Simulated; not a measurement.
# SrCd3 (Fm-3m): test of the smearing width, by script

How much does the smearing width move the energy of SrCd3 (Fm-3m)? A script is to give a test of the smearing width; the system is SrCd3 (Fm-3m).

Computed with an electronic-structure code through its Python package. Level of theory: DFT PBEsol, plane waves, PAW.

### Step 1. The structure

The structure is cubic, space group Fm-3m (No. 225). Conventional cell: a = 7.438 Å, b = 7.438 Å, c = 7.438 Å, α = 90.00°, β = 90.00°, γ = 90.00°. Sr (site symmetry m-3m) has 8 Cd at 3.22 Å as nearest neighbours. Cd (site symmetry -43m) has 4 Sr at 3.22 Å and 4 Cd at 3.22 Å as nearest neighbours. Around Cd (site symmetry m-3m) lie 8 Cd at 3.22 Å.

Input file srcd3.vasp:

```text
SrCd3
1.0
   0.00000000    3.71876144    3.71876144
   3.71876144    0.00000000    3.71876144
   3.71876144    3.71876144    0.00000000
Sr Cd
1 3
Direct
   0.00000000    0.00000000    0.00000000
   0.25000000    0.25000000    0.25000000
   0.75000000    0.75000000    0.75000000
   0.50000000    0.50000000    0.50000000
```

### Step 2. The script

smear.py

```python
'''How the energy of SrCd3 depends on the smearing.'''

import csv
import warnings

import dft as az
from ase.io import read


def main() -> None:
    warnings.simplefilter('ignore', az.DeckWarning)

    atoms = read('srcd3.vasp', format='vasp')
    structure = az.Crystal.from_ase(atoms)

    model = (
        structure.calculation()
        .pseudopotentials('paw')
        .basis(41 * az.Ry)
        .functional(az.Functional.PBESOL)
        .kpoints(6)
    )

    rows = []
    for value in [0.25, 0.15, 0.1, 0.05, 0.025]:
        report = model.occupations('methfessel_paxton', width=value).run().report
        rows.append((value, report['free_energy_ev'] / len(report['lattice']['sites']), report['n_iterations'], report['n_kpoints']))

    with open('smear.csv', 'w', newline='') as handle:
        writer = csv.writer(handle)
        writer.writerow(['width (eV)', 'F/atom (eV)', 'iterations', 'k-points'])
        writer.writerows([round(v, 5) if isinstance(v, float) else v for v in row] for row in rows)

    # differences from the last row
    for row in rows[:-1]:
        shift = 1000 * (row[1] - rows[-1][1])
        print(f'{row[0]}: {shift:+.2f} meV/atom' + ('  (within 2 meV)' if abs(shift) < 2 else ''))


if __name__ == '__main__':
    main()
```

### Step 3. The input behind the calls

The package turns the script's settings into the engine's input (first run):

```yaml
crystal:
  lattice:
    - [0.0, 3.71876144, 3.71876144]
    - [3.71876144, 0.0, 3.71876144]
    - [3.71876144, 3.71876144, 0.0]
  atoms:
    - { symbol: Sr, position: [0.0, 0.0, 0.0] }
    - { symbol: Cd, position: [0.25, 0.25, 0.25] }
    - { symbol: Cd, position: [0.75, 0.75, 0.75] }
    - { symbol: Cd, position: [0.5, 0.5, 0.5] }
basis:
  ecutwfc: 557.833418042754
kpoints:
  mp_grid:
    grid: [6, 6, 6]
hamiltonian:
  xc: pbesol
  pseudopotentials:
    kind: paw
scf:
  occupations:
    method: methfessel_paxton
    width: 0.25
```

### Step 4. The run

The run is started by

```bash
python smear.py
```

Log:

```text
0.25: -1.24 meV/atom  (within 2 meV)
0.15: -0.59 meV/atom  (within 2 meV)
0.1: -0.22 meV/atom  (within 2 meV)
0.05: +0.01 meV/atom  (within 2 meV)
```

It took 20 s on 1 thread of Arm Neoverse V1, shared host; peak memory 0.52 GiB.

It wrote smear.csv:

```csv
width (eV),F/atom (eV),iterations,k-points
0.25,-7011.32573,7,16
0.15,-7011.32508,7,16
0.1,-7011.32471,7,16
0.05,-7011.32449,6,16
0.025,-7011.32449,6,16
```

### Step 5. What changed from run to run

The engine's inputs for some of the other runs:

Run 2, against run 1:

```diff
@@ -23 +23 @@
-    width: 0.25
+    width: 0.15
```

Run 3, against run 1:

```diff
@@ -23 +23 @@
-    width: 0.25
+    width: 0.1
```

Run 4, against run 1:

```diff
@@ -23 +23 @@
-    width: 0.25
+    width: 0.05
```

### Step 6. What each run gave

From the records of these 5 runs:

| run | width (eV) | energy from run 5 (meV/atom) | the same at zero width (meV/atom) | SCF cycles | CPU time (s) |
| --- | --- | --- | --- | --- | --- |
| 1 | 0.25 | -1.24 | -1.03 | 7 | 4 |
| 2 | 0.15 | -0.59 | -0.28 | 7 | 3.7 |
| 3 | 0.1 | -0.22 | -0.06 | 7 | 3.7 |
| 4 | 0.05 | 0.01 | 0.03 | 6 | 3.4 |
| 5 | 0.025 | 0.00 | 0.00 | 6 | 3.4 |

Energies are free energies F = E - TS of the smeared occupations. 

### Step 7. Results

| quantity | value |
| --- | --- |
| runs compared | 5 |
| last run but one, from the last | +0.01 meV/atom |
| within 5 meV/atom of the last run from | 0.25 |

Going from 0.025 to 0.25 eV changes F by -1.2 meV an atom. This scheme is built to cancel the term in the square of the width, so the shifts stay small and are partly the mesh's error. What to keep in mind:
- The mesh is modest for a metal, so energies can be off by several to tens of meV an atom and pressures by half a GPa or more; differences at equal mesh fare better.
- The narrowest width needs the finest mesh, so the last row is no converged reference.
- The structure comes from a database of computed cells and needn't be a stable or known phase.
